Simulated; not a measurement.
# TiO2: energy landscapes, part 2 of 3

This session takes TiO2 and sets out to disturb the structure and relax it again and break the symmetry and see whether a relaxation comes back.

DFT PBE, scalar-relativistic, plane waves, PAW. The steps go on from the part before.

### Step 5. Relaxation of the disturbed structure

Contents of input.yaml:

```yaml
crystal:
  lattice:
    - [4.643064511, 0.0, 0.0]
    - [0.0, 4.643064511, 0.0]
    - [0.0, 0.0, 2.964024399]
  atoms:
    - { symbol: Ti, position: [0.0026993013, -0.0108720807, -0.0380118247] }
    - { symbol: Ti, position: [0.464854657, 0.5196234378, 0.4995201313] }
    - { symbol: O, position: [0.3152560475, 0.3112030871, 0.042980829] }
    - { symbol: O, position: [0.1991950075, 0.772188563, 0.4864932896] }
    - { symbol: O, position: [0.7151889367, 0.7011832625, 0.0051553663] }
    - { symbol: O, position: [0.80280605, 0.2066737303, 0.5038622085] }
basis:
  ecutwfc: 420
kpoints:
  mp_grid: { grid: [6, 6, 8] }
hamiltonian:
  xc: pbe
scf:
  occupations: { method: gaussian, width: 0.05 }
output:
  forces: true
  stress: true
  eigenvalues: true
relax:
  adjacent_minimum: "off"
  f_tol: 0.01
  max_steps: 80
  cell: { stress_tol: 0.1 }
```

On the command line:

```
$ dft run input.yaml --threads 1 --pin off --max-ram 2560MiB --backend cpu --events-out ev --progress --plain --runs-dir out
```

Output:

```text
Warning: RAYON_NUM_THREADS=1 ignored (pool sized by the plan → 1); use --threads N
Engine: dft, x86_64-unknown-linux-gnu
Pseudopotentials: kind: paw
Pseudopotential: Ti, paw, valence charge 12, recommended cutoff 420 eV (normal), Ti.paw
Pseudopotential: O, paw, valence charge 6, recommended cutoff 420 eV (normal), O.paw
Functional definition: PBE
  parameter kappa = 0.804
  parameter beta = 0.06672455060314922
  exchange = pbe_x(kappa = kappa, mu = beta*pi^2/3)
  correlation = pbe_c(beta = beta)
Crystal: 6 atoms, lattice volume = 63.899 Å³
Basis set: ecut = 420 eV, 1241 PW (Γ), exchange–correlation on 64×64×40 points (8 copies of the dense FFT grid, shifted against one another)
Bands: 30, of which v1, the nominal top of the filled ones, is band 24 counted from 1 (23 counted from 0)
Symmetry: 1 space group operations
Space group: P1 (ITA 1), of the structure as read, at distance tolerance 4.0e-5 Å
k-points: 148 of 288 (time reversal used)
Non-local potential: Ti, projectors of the file, l = 0: 3, l = 1: 2, l = 2: 3, l = 3: 1
Non-local potential: O, projectors of the file, l = 0: 2, l = 1: 2, l = 2: 1
PAW form: soft (Blöchl's): semilocal exchange-correlation on the pseudo side does not see the compensation charge
PAW one-centre angular grid: Ti, 590 points (default); XC on 64 Gauss nodes
PAW one-centre angular grid: O, 110 points (default); XC on 64 Gauss nodes
Initial density: superposition of atomic densities (neutral atoms: chi_scale 0, normalization atom), corrected by the library's trained network
Initial wavefunctions: pseudopotential atomic-orbital guess
Functional: x = pbe(κ = 0.804, μ = 0.2195149727645171), c = pbe(β = 0.06672455060314922)
SCF iter   1: F=—  HF=-7276.478841 eV  |F-HF|=—  |Δ(HF+E_count)|=         —  Δρ=3.55e-3  dr2=5.13e-3  ethr=1.77e-3  ⟨swp⟩=5.1  Hψ=17795  notcnv=0
preconditioner: auto → Resta (q_TF=auto, 2.601 Å⁻¹)  ε∞=8.7  [insulator: Δε(μ)=1.442 eV  Ē_g=9.500 eV  σ=0.050 eV  W_gap=1.00  n_scr=18 (ndim 8)  ℏωp=26.3 eV  f_vac=0.020  D(μ)=0.00/eV (n_scr^D=0)  ε∞_Penn≈8.7]
SCF iter   2: F=—  HF=-7276.479204 eV  |F-HF|=—  |Δ(HF+E_count)|=   3.62e-4  Δρ=1.83e-3  dr2=1.08e-3  ethr=1.07e-5  ⟨swp⟩=2.6  Hψ=7736  notcnv=0  defer=126
SCF iter   3: F=—  HF=-7276.479505 eV  |F-HF|=—  |Δ(HF+E_count)|=   3.02e-4  Δρ=9.54e-4  dr2=3.95e-4  ethr=2.25e-6  ⟨swp⟩=2.0  Hψ=5759  notcnv=0  defer=126
SCF iter   4: F=—  HF=-7276.479630 eV  |F-HF|=—  |Δ(HF+E_count)|=   1.24e-4  Δρ=4.75e-4  dr2=1.79e-4  ethr=8.23e-7  ⟨swp⟩=2.0  Hψ=6182  notcnv=0  defer=126
SCF iter   5: F=—  HF=-7276.479613 eV  |F-HF|=—  |Δ(HF+E_count)|=   1.65e-5  Δρ=1.67e-4  dr2=1.68e-5  ethr=3.72e-7  ⟨swp⟩=2.0  Hψ=6023  notcnv=0  defer=126
SCF iter   6: F=—  HF=-7276.479637 eV  |F-HF|=—  |Δ(HF+E_count)|=   2.42e-5  Δρ=7.78e-5  dr2=3.89e-6  ethr=3.49e-8  ⟨swp⟩=2.0  Hψ=5983  notcnv=0  defer=126
SCF iter   7: F=—  HF=-7276.479637 eV  |F-HF|=—  |Δ(HF+E_count)|=   1.67e-8  Δρ=2.50e-5  dr2=4.26e-7  ethr=8.10e-9  ⟨swp⟩=2.0  Hψ=6593  notcnv=0  defer=126
SCF iter   8: F=—  HF=-7276.479638 eV  |F-HF|=—  |Δ(HF+E_count)|=   1.36e-7  Δρ=1.54e-5  dr2=1.58e-7  ethr=2.08e-10  ⟨swp⟩=8.6  Hψ=16983  notcnv=0
SCF iter   9: F=-7276.479638 eV  HF=-7276.479638 eV  |F-HF|=2.10e-10  |Δ(HF+E_count)|=   2.84e-9  Δρ=5.04e-6  dr2=1.60e-8  ethr=2.08e-10  ⟨swp⟩=4.7  Hψ=14993  notcnv=0
SCF 1 converged in 9 iterations: F = -7276.479638 eV  dr2 = 1.60e-8
relax step   1: F+E_penalty+E_count = -7276.47963757 eV  Δ(F+E_penalty+E_count) = +0.000e0 eV  max|allowed force component| = 4.464e0 eV/Å  Δτ_max = 0.0000 Å  P = +5.617 GPa  Ω = 63.899 Å³  (9 SCF iters, dr2 threshold 1.00e-7 eV, accepted)
Crystal: 6 atoms, lattice volume = 64.401 Å³
Basis set: ecut = 420 eV, 1243 PW (Γ), exchange–correlation on 64×64×40 points (8 copies of the dense FFT grid, shifted against one another)
Initial density: handed on by an earlier stage of this run
Initial wavefunctions: those handed on with the density
iter 1 solved again at ethr=1.93e-4 eV; its pass at ethr=3.10e-3 eV (dr2=9.28e-2 eV) is discarded
SCF iter   1: F=—  HF=-7277.132512 eV  |F-HF|=—  |Δ(HF+E_count)|=         —  Δρ=1.49e-2  dr2=9.42e-2  ethr=1.93e-4  ⟨swp⟩=1.0  Hψ=27574  notcnv=0
preconditioner: auto → Resta (q_TF=auto, 2.598 Å⁻¹)  ε∞=8.6  [insulator: Δε(μ)=2.117 eV  Ē_g=9.487 eV  σ=0.050 eV  W_gap=1.00  n_scr=18 (ndim 8)  ℏωp=26.2 eV  f_vac=0.020  D(μ)=0.00/eV (n_scr^D=0)  ε∞_Penn≈8.6]
SCF iter   2: F=—  HF=-7277.122274 eV  |F-HF|=—  |Δ(HF+E_count)|=   1.02e-2  Δρ=7.08e-3  dr2=1.84e-2  ethr=1.93e-4  ⟨swp⟩=2.0  Hψ=7147  notcnv=0
SCF iter   3: F=—  HF=-7277.121923 eV  |F-HF|=—  |Δ(HF+E_count)|=   3.51e-4  Δρ=3.94e-3  dr2=6.21e-3  ethr=3.83e-5  ⟨swp⟩=2.0  Hψ=6979  notcnv=0
SCF iter   4: F=—  HF=-7277.122167 eV  |F-HF|=—  |Δ(HF+E_count)|=   2.44e-4  Δρ=1.52e-3  dr2=1.50e-3  ethr=1.29e-5  ⟨swp⟩=2.0  Hψ=7072  notcnv=0  defer=2
SCF iter   5: F=—  HF=-7277.122110 eV  |F-HF|=—  |Δ(HF+E_count)|=   5.75e-5  Δρ=4.93e-4  dr2=1.80e-4  ethr=3.13e-6  ⟨swp⟩=2.1  Hψ=6368  notcnv=0  defer=2
SCF iter   6: F=—  HF=-7277.122128 eV  |F-HF|=—  |Δ(HF+E_count)|=   1.80e-5  Δρ=2.51e-4  dr2=4.32e-5  ethr=3.76e-7  ⟨swp⟩=2.0  Hψ=6139  notcnv=0  defer=2
SCF iter   7: F=—  HF=-7277.122131 eV  |F-HF|=—  |Δ(HF+E_count)|=   3.62e-6  Δρ=6.44e-5  dr2=3.35e-6  ethr=9.00e-8  ⟨swp⟩=2.0  Hψ=6415  notcnv=0  defer=2
SCF iter   8: F=-7277.122133 eV  HF=-7277.122133 eV  |F-HF|=5.86e-8  |Δ(HF+E_count)|=   1.13e-6  Δρ=1.83e-5  dr2=2.36e-7  ethr=1.25e-9  ⟨swp⟩=3.1  Hψ=17293  notcnv=0
SCF 2 converged in 8 iterations: F = -7277.122133 eV  dr2 = 2.36e-7
relax step   2: F+E_penalty+E_count = -7277.12213260 eV  Δ(F+E_penalty+E_count) = -6.425e-1 eV  max|allowed force component| = 1.668e0 eV/Å  Δτ_max = 0.1042 Å  P = +1.217 GPa  Ω = 64.401 Å³  energy of the carried Pulay correction = -2.244e-3 eV  (8 SCF iters, dr2 threshold 6.00e-7 eV, accepted)
Crystal: 6 atoms, lattice volume = 63.869 Å³
Basis set: ecut = 420 eV, 1249 PW (Γ), exchange–correlation on 64×64×40 points (8 copies of the dense FFT grid, shifted against one another)
iter 1 solved again at ethr=2.55e-4 eV; its pass at ethr=3.10e-3 eV (dr2=1.22e-1 eV) is discarded
SCF iter   1: F=—  HF=-7277.328750 eV  |F-HF|=—  |Δ(HF+E_count)|=         —  Δρ=1.70e-2  dr2=1.24e-1  ethr=2.55e-4  ⟨swp⟩=1.0  Hψ=25773  notcnv=0
preconditioner: auto → Resta (q_TF=auto, 2.601 Å⁻¹)  ε∞=8.7  [insulator: Δε(μ)=2.110 eV  Ē_g=9.492 eV  σ=0.050 eV  W_gap=1.00  n_scr=18 (ndim 8)  ℏωp=26.3 eV  f_vac=0.028  D(μ)=0.00/eV (n_scr^D=0)  ε∞_Penn≈8.7]
SCF iter   2: F=—  HF=-7277.300619 eV  |F-HF|=—  |Δ(HF+E_count)|=   2.81e-2  Δρ=9.02e-3  dr2=3.91e-2  ethr=2.55e-4  ⟨swp⟩=2.4  Hψ=7002  notcnv=0
SCF iter   3: F=—  HF=-7277.293425 eV  |F-HF|=—  |Δ(HF+E_count)|=   7.19e-3  Δρ=6.40e-3  dr2=2.32e-2  ethr=8.14e-5  ⟨swp⟩=2.0  Hψ=7610  notcnv=0
SCF iter   4: F=—  HF=-7277.289107 eV  |F-HF|=—  |Δ(HF+E_count)|=   4.32e-3  Δρ=1.32e-3  dr2=8.08e-4  ethr=4.83e-5  ⟨swp⟩=2.0  Hψ=7100  notcnv=0
SCF iter   5: F=—  HF=-7277.289155 eV  |F-HF|=—  |Δ(HF+E_count)|=   4.79e-5  Δρ=6.71e-4  dr2=2.46e-4  ethr=1.68e-6  ⟨swp⟩=2.0  Hψ=6502  notcnv=0
SCF iter   6: F=—  HF=-7277.289125 eV  |F-HF|=—  |Δ(HF+E_count)|=   2.96e-5  Δρ=1.92e-4  dr2=2.60e-5  ethr=5.13e-7  ⟨swp⟩=2.0  Hψ=6125  notcnv=0
SCF iter   7: F=—  HF=-7277.289131 eV  |F-HF|=—  |Δ(HF+E_count)|=   5.95e-6  Δρ=8.27e-5  dr2=4.96e-6  ethr=5.43e-8  ⟨swp⟩=2.0  Hψ=6186  notcnv=0
SCF iter   8: F=-7277.289134 eV  HF=-7277.289133 eV  |F-HF|=1.29e-7  |Δ(HF+E_count)|=   2.44e-6  Δρ=2.14e-5  dr2=2.80e-7  ethr=1.25e-9  ⟨swp⟩=3.0  Hψ=17347  notcnv=0
SCF 3 converged in 8 iterations: F = -7277.289134 eV  dr2 = 2.80e-7
relax step   3: F+E_penalty+E_count = -7277.28913352 eV  Δ(F+E_penalty+E_count) = -1.670e-1 eV  max|allowed force component| = 2.029e-1 eV/Å  Δτ_max = 0.0860 Å  P = +2.965 GPa  Ω = 63.869 Å³  energy of the carried Pulay correction = +1.314e-4 eV  (8 SCF iters, dr2 threshold 6.00e-7 eV, accepted)
[... from here on, the SCF cycles and remarks between the steps are left out ...]
relax step   4: F+E_penalty+E_count = -7277.30422209 eV  Δ(F+E_penalty+E_count) = -1.509e-2 eV  max|allowed force component| = 4.016e-2 eV/Å  Δτ_max = 0.0683 Å  P = -0.403 GPa  Ω = 64.049 Å³  energy of the carried Pulay correction = -6.766e-4 eV  (9 SCF iters, dr2 threshold 6.00e-7 eV, accepted)
relax step   5: F+E_penalty+E_count = -7277.30526524 eV  Δ(F+E_penalty+E_count) = -1.043e-3 eV  max|allowed force component| = 2.307e-2 eV/Å  Δτ_max = 0.0057 Å  P = -0.172 GPa  Ω = 64.024 Å³  energy of the carried Pulay correction = -5.644e-4 eV  (6 SCF iters, dr2 threshold 6.00e-7 eV, accepted)
relax step   6: F+E_penalty+E_count = -7277.30564657 eV  Δ(F+E_penalty+E_count) = -3.813e-4 eV  max|allowed force component| = 1.559e-2 eV/Å  Δτ_max = 0.0068 Å  P = +0.088 GPa  Ω = 63.992 Å³  energy of the carried Pulay correction = -4.169e-4 eV  (6 SCF iters, dr2 threshold 2.20e-7 eV, accepted)
relax step   7: F+E_penalty+E_count = -7277.30568104 eV  Δ(F+E_penalty+E_count) = -3.447e-5 eV  max|allowed force component| = 9.824e-3 eV/Å  Δτ_max = 0.0070 Å  P = +0.143 GPa  Ω = 64.011 Å³  energy of the carried Pulay correction = -5.061e-4 eV  (6 SCF iters, dr2 threshold 1.57e-7 eV, accepted)
relax step   8: F+E_penalty+E_count = -7277.30559393 eV  Δ(F+E_penalty+E_count) = +8.710e-5 eV  max|allowed force component| = 1.689e-2 eV/Å  Δτ_max = 0.0092 Å  P = +0.142 GPa  Ω = 64.058 Å³  energy of the carried Pulay correction = -7.140e-4 eV  (6 SCF iters, dr2 threshold 3.62e-7 eV, accepted)
relax step   9: F+E_penalty+E_count = -7277.30564682 eV  Δ(F+E_penalty+E_count) = -5.289e-5 eV  max|allowed force component| = 1.214e-2 eV/Å  Δτ_max = 0.0143 Å  P = -0.094 GPa  Ω = 64.069 Å³  energy of the carried Pulay correction = -7.652e-4 eV  (6 SCF iters, dr2 threshold 2.28e-7 eV, accepted)
relax step  10: F+E_penalty+E_count = -7277.29751282 eV  Δ(F+E_penalty+E_count) = +8.134e-3 eV  max|allowed force component| = 2.248e-1 eV/Å  Δτ_max = 0.1069 Å  P = +2.127 GPa  Ω = 64.111 Å³  energy of the carried Pulay correction = -9.526e-4 eV  (9 SCF iters, dr2 threshold 1.20e-7 eV, rejected (line search))
relax step  11: F+E_penalty+E_count = -7277.30693248 eV  Δ(F+E_penalty+E_count) = -1.286e-3 eV  max|allowed force component| = 2.939e-2 eV/Å  Δτ_max = 0.0340 Å  P = -0.069 GPa  Ω = 64.111 Å³  energy of the carried Pulay correction = -9.500e-4 eV  (12 SCF iters, accepted)
relax step  12: F+E_penalty+E_count = -7277.30864871 eV  Δ(F+E_penalty+E_count) = -1.716e-3 eV  max|allowed force component| = 3.045e-3 eV/Å  Δτ_max = 0.0432 Å  P = -0.004 GPa  Ω = 64.274 Å³  energy of the carried Pulay correction = -1.681e-3 eV  (9 SCF iters, dr2 threshold 5.40e-8 eV, accepted)
relax step  13: F+E_penalty+E_count = -7277.30827374 eV  Δ(F+E_penalty+E_count) = +3.750e-4 eV  max|allowed force component| = 2.757e-2 eV/Å  Δτ_max = 0.0138 Å  P = +0.270 GPa  Ω = 64.266 Å³  energy of the carried Pulay correction = -1.647e-3 eV  (11 SCF iters, rejected (line search))
relax step  14: F+E_penalty+E_count = -7277.30859319 eV  Δ(F+E_penalty+E_count) = +5.552e-5 eV  max|allowed force component| = 6.965e-3 eV/Å  Δτ_max = 0.0026 Å  P = +0.007 GPa  Ω = 64.289 Å³  energy of the carried Pulay correction = -1.747e-3 eV  (10 SCF iters, accepted)
Initial wavefunctions: pseudopotential atomic-orbital guess (no wavefunctions were taken with the density)
iter 1 solved again at ethr=9.32e-9 eV; its pass at ethr=3.10e-3 eV (dr2=4.47e-6 eV) is discarded
SCF iter   1: F=—  HF=-7277.310336 eV  |F-HF|=—  |Δ(HF+E_count)|=         —  Δρ=1.28e-4  dr2=5.03e-7  ethr=9.32e-9  ⟨swp⟩=3.1  Hψ=30051  notcnv=0
preconditioner: auto → Resta (q_TF=auto, 2.599 Å⁻¹)  ε∞=8.8  [insulator: Δε(μ)=2.031 eV  Ē_g=9.386 eV  σ=0.050 eV  W_gap=1.00  n_scr=18 (ndim 8)  ℏωp=26.2 eV  f_vac=0.024  D(μ)=0.00/eV (n_scr^D=0)  ε∞_Penn≈8.8]
SCF iter   2: F=—  HF=-7277.310389 eV  |F-HF|=—  |Δ(HF+E_count)|=   5.35e-5  Δρ=6.45e-5  dr2=1.97e-7  ethr=1.05e-9  ⟨swp⟩=2.0  Hψ=6808  notcnv=0
SCF iter   3: F=—  HF=-7277.310410 eV  |F-HF|=—  |Δ(HF+E_count)|=   2.13e-5  Δρ=2.73e-5  dr2=4.83e-8  ethr=4.11e-10  ⟨swp⟩=2.0  Hψ=5797  notcnv=0
SCF iter   4: F=—  HF=-7277.310415 eV  |F-HF|=—  |Δ(HF+E_count)|=   4.07e-6  Δρ=2.06e-6  dr2=6.51e-10  ethr=1.01e-10  ⟨swp⟩=2.0  Hψ=6295  notcnv=0
SCF iter   5: F=-7277.310415 eV  HF=-7277.310415 eV  |F-HF|=3.33e-10  |Δ(HF+E_count)|=   1.08e-8  Δρ=3.59e-7  dr2=5.58e-11  ethr=1.00e-12  ⟨swp⟩=4.1  Hψ=14666  notcnv=0
SCF 15 converged in 5 iterations: F = -7277.310415 eV  dr2 = 5.58e-11
relax step  15: F+E_penalty+E_count = -7277.31041451 eV  Δ(F+E_penalty+E_count) = -1.821e-3 eV  max|allowed force component| = 7.009e-3 eV/Å  Δτ_max = 0.0000 Å  P = +0.058 GPa  Ω = 64.289 Å³  stress off target by 9.44e-2 GPa  SCF on the basis re-selected at this cell (its energy is not comparable with the rows above)  (5 SCF iters)
basis re-selected at this cell: Δ(F+E_penalty+E_count) = -1.821e-3 eV, ΔP = +0.050 GPa vs the last step (what re-selecting the basis moved, of the pressure what is left beyond the Pulay correction that the steps carried, after the strain that the cell walked since its last selection, with what the two solves' SCF thresholds leave and, on support functions, any second-order correction that the steps lacked; it is no measure of the basis error at this ecutwfc). This SCF's stress stands 9.44e-2 GPa from its target on what of the cell is left free (relax.cell.stress_tol is 1.00e-1 GPa) and its largest allowed force component is 7.01e-3 eV/Å (relax.f_tol is 1.00e-2 eV/Å): within both
SCF converged after 5 iterations
Free energy (F): -7277.310415 eV
Harris-Foulkes:  -7277.310415 eV  (|F-HF|=3.33e-10)
Internal energy: -7277.310415 eV  (E = F + TS)
E sigma→0 (E₀):  -7277.310415 eV
Fermi energy:    9.651849 eV
--- Per-component energies (eV) ---
  E_band       = -410.323030
  E_kinetic    = 1244.158618
  E_local      = -3147.462456  (includes V_loc(G=0)·N_el)
  E_nonlocal   = 196.595013
  E_hartree    = 1197.388573
  E_xc         = -492.008146
  E_vxc        = -623.035882  (∫ρ·V_xc dr)
  E_paw        = -2721.684658  (= ΣΔE_a)
  E_vpaw       = -475.365795  (= ΣTr[D̂ρ^β])
  E_aug_tail   = 0.010010  (compensation charges beyond the density's cutoff)
  E_ewald      = -3554.307368
  E_smearing   = -0.000000  (= −TS)
  E_closure    = 0.000000  (closes the sum)
  Σ components = -7277.310415   (vs F -7277.310415, Δ=0.00e0)
--- Forces (eV/Å), atoms counted from 1 ---
  atom   1  Ti     0.00161455    -0.00394898    -0.00229363
  atom   2  Ti     0.00272265     0.00340175    -0.00134413
  atom   3  O      0.00255709     0.00238962     0.00136320
  atom   4  O      0.00428853    -0.00420564     0.00106737
  atom   5  O     -0.00447406    -0.00464549    -0.00098653
  atom   6  O     -0.00670799     0.00700873     0.00219429
  max |Σ_I F_I| component: 7.71e-7 eV/Å
--- Stress (GPa, compression-positive) ---
        0.042908       0.039538      -0.010259
        0.039538       0.045181      -0.003873
       -0.010259      -0.003873       0.084979
  P = ⅓ Tr σ = 0.0577 GPa (0.577 kbar)
--- Band table (eV; the first three rows and the last of 148) ---
  k-point 0: bands = ["-48.1683", "-48.1534", "-24.4757", "-24.4740", "-24.3205", "-24.3195", "-24.2989", "-24.2678", "-9.3627", "-8.2303", "-7.6004", "-7.5985", "3.0773", "3.5625", "3.9444", "5.0122", "5.0143", "6.1992", "6.1997", "6.7030", "7.7806", "8.0947", "8.0948", "8.6375", "10.8175", "10.9675", "11.1298", "11.3622", "11.3649", "12.9119"]
  k-point 1: bands = ["-48.1623", "-48.1485", "-24.4597", "-24.4581", "-24.3601", "-24.3321", "-24.3177", "-24.3168", "-9.2106", "-8.1479", "-7.6678", "-7.6660", "3.2981", "3.7246", "4.1186", "4.8409", "4.8429", "6.2690", "6.4874", "6.4880", "7.2461", "7.8336", "7.8339", "8.5616", "11.0409", "11.0882", "11.0914", "11.5146", "11.5174", "13.0844"]
  k-point 2: bands = ["-48.1475", "-48.1368", "-24.5049", "-24.4848", "-24.4191", "-24.4178", "-24.3126", "-24.3119", "-8.8167", "-7.9699", "-7.8304", "-7.8287", "3.8630", "4.1128", "4.6274", "4.7140", "4.7161", "5.4130", "6.2141", "6.8419", "6.8423", "7.2518", "7.2518", "8.2006", "10.9671", "11.3058", "11.5917", "11.8637", "11.8667", "12.7371"]
  k-point 147: bands = ["-48.1250", "-48.1216", "-24.7047", "-24.6916", "-24.3460", "-24.3456", "-24.3234", "-24.3231", "-8.1432", "-8.1416", "-7.9191", "-7.8293", "4.1094", "4.1440", "4.1451", "4.3502", "4.9935", "5.5479", "5.8964", "5.8977", "7.1931", "7.6594", "8.0204", "8.0208", "10.9349", "11.6954", "11.8690", "11.8724", "11.8997", "11.9696"]
--- Relaxed structure (14 steps of the walk, 12 accepted, 1 SCFs on fresh bases) ---
  F+E_penalty+E_count = -7277.31041451 eV   max|allowed force component| = 7.009e-3 eV/Å   (the final SCF, on the basis selected at the relaxed cell)
  cell:  # Å, volume = 64.2890 Å³
    - [4.649567771620561, -0.0004801728846351678, -0.00024024988142349292]
    - [-0.0004801728846351678, 4.649492934682843, 0.0001760075400561302]
    - [-0.00015336993675384446, 0.00011235912012387279, 2.973847040395906]
  atoms:
    - { symbol: Ti, position: [-0.00019828848914171083, 5.0915116915717175e-5, 0.02605644678747133] }
    - { symbol: Ti, position: [0.49974839975248303, 0.5001279309196914, 0.5259580396829004] }
    - { symbol: O, position: [0.3043759452317998, 0.3042556093662758, -0.012988005590780382] }
    - { symbol: O, position: [0.19579949964839513, 0.8042552023031708, 0.4869353076151316] }
    - { symbol: O, position: [0.6958290501118225, 0.6957072234373153, -0.01301278896544719] }
    - { symbol: O, position: [0.8044453937446412, 0.195603118856631, 0.48705100047072386] }
```

It took 4 min on 1 thread of Intel Xeon 6975P-C (Granite Rapids), shared host; peak memory 0.56 GiB.

Relaxation path:

```csv
step,energy from step 1 (eV/cell),largest force component (eV/Å),pressure (GPa),volume (Å³)
1,0.0000,4.4641,5.62,63.90
2,-0.6425,1.6680,1.22,64.40
3,-0.8095,0.2029,2.96,63.87
4,-0.8246,0.0402,-0.40,64.05
5,-0.8256,0.0231,-0.17,64.02
6,-0.8260,0.0156,0.09,63.99
7,-0.8260,0.0098,0.14,64.01
8,-0.8260,0.0169,0.14,64.06
9,-0.8260,0.0121,-0.09,64.07
10,-0.8179,0.2248,2.13,64.11
11,-0.8273,0.0294,-0.07,64.11
12,-0.8290,0.0030,0.00,64.27
13,-0.8286,0.0276,0.27,64.27
14,-0.8290,0.0070,0.01,64.29
15,-0.8308,0.0070,0.06,64.29
```

Step 1 is the start. Step 15 repeats the geometry before it on a plane-wave basis chosen anew for that cell, so its energy need not be comparable with the rows above. Steps 10, 13 were tried and not accepted.

|  | before | after | change |
| --- | --- | --- | --- |
| a (Å) | 4.643 | 4.650 | +0.1 % |
| b (Å) | 4.643 | 4.649 | +0.1 % |
| c (Å) | 2.964 | 2.974 | +0.3 % |
| γ (°) | 90.00 | 90.01 | 0.0 % |
| volume (Å³/atom) | 10.65 | 10.71 | +0.6 % |
| shortest distance (Å) | 1.702 | 1.879 | +10.4 % |
| space group (0.01 Å) | P1 | P4_2nm | changed |

### Step 6. Breaking the symmetry

All atoms moved at random, sigma 0.4 Å a component, cell strained at random, sigma 0.01. Displacements in the unstrained cell, with the mean shift removed:

```tsv
atom	ux (Å)	uy (Å)	uz (Å)
Ti1	-0.227	-0.578	0.473
Ti2	-0.024	0.625	-0.340
O3	0.780	-0.098	0.208
O4	-0.364	-0.239	-0.102
O5	0.009	0.374	-0.239
O6	-0.174	-0.084	0.000
```

Strain (xx, yy, zz, yz, xz, xy; engineering shear): (-0.0012, -0.0020, -0.0005, -0.0027, -0.0166, -0.0070).

### Step 7. The disturbed cell, one point

Contents of input.yaml:

```yaml
crystal:
  lattice:
    - [4.6373841821, -0.0163653821, -0.0385590149]
    - [-0.0163653821, 4.6336339435, -0.0062777515]
    - [-0.0246151783, -0.0040075706, 2.9624858548]
  atoms:
    - { symbol: Ti, position: [-0.048876612, -0.1245719038, 0.1595699608] }
    - { symbol: Ti, position: [0.4947439625, 0.6345884051, 0.3854251728] }
    - { symbol: O, position: [0.4731159597, 0.2839213578, 0.0700479762] }
    - { symbol: O, position: [0.1164722983, 0.7536856327, 0.4656318423] }
    - { symbol: O, position: [0.6968366874, 0.7755135005, -0.0805462256] }
    - { symbol: O, position: [0.7677077042, 0.1768630075, 0.4998712734] }
basis:
  ecutwfc: 420
kpoints:
  mp_grid: { grid: [6, 6, 8] }
hamiltonian:
  xc: pbe
scf:
  occupations: { method: gaussian, width: 0.05 }
output:
  forces: true
  stress: true
  eigenvalues: true
```

On the command line:

```
$ dft run input.yaml --threads 1 --pin off --max-ram 2560MiB --backend cpu --events-out ev --progress --plain --runs-dir out
```

Output, shortened:

```text
Warning: RAYON_NUM_THREADS=1 ignored (pool sized by the plan → 1); use --threads N
[...]
Pseudopotentials: kind: paw
Pseudopotential: Ti, paw, valence charge 12, recommended cutoff 420 eV (normal), Ti.paw
Pseudopotential: O, paw, valence charge 6, recommended cutoff 420 eV (normal), O.paw
Functional definition: PBE
[...]
Crystal: 6 atoms, lattice volume = 63.652 Å³
[...]
  atom   3  O     -3.46730293     3.23409123     0.51869033
  atom   4  O     22.84316704   -19.42331362    28.91693538
  atom   5  O    -18.40027789    -9.96825115   -10.88949119
  atom   6  O      3.07446306    -0.13653472    -0.41625596
[...]
--- Stress (GPa, compression-positive) ---
      149.020195      -4.128617      81.617055
       -4.128619      33.866828     -38.446255
       81.617061     -38.446251     114.453431
  P = ⅓ Tr σ = 99.1135 GPa (991.135 kbar)
--- Band table (eV; the first three rows and the last of 148) ---
[...]
```

It took 20 s on 1 thread of Intel Xeon 6975P-C (Granite Rapids), shared host; peak memory 0.52 GiB.

(Part 2 of 3 ends here.)
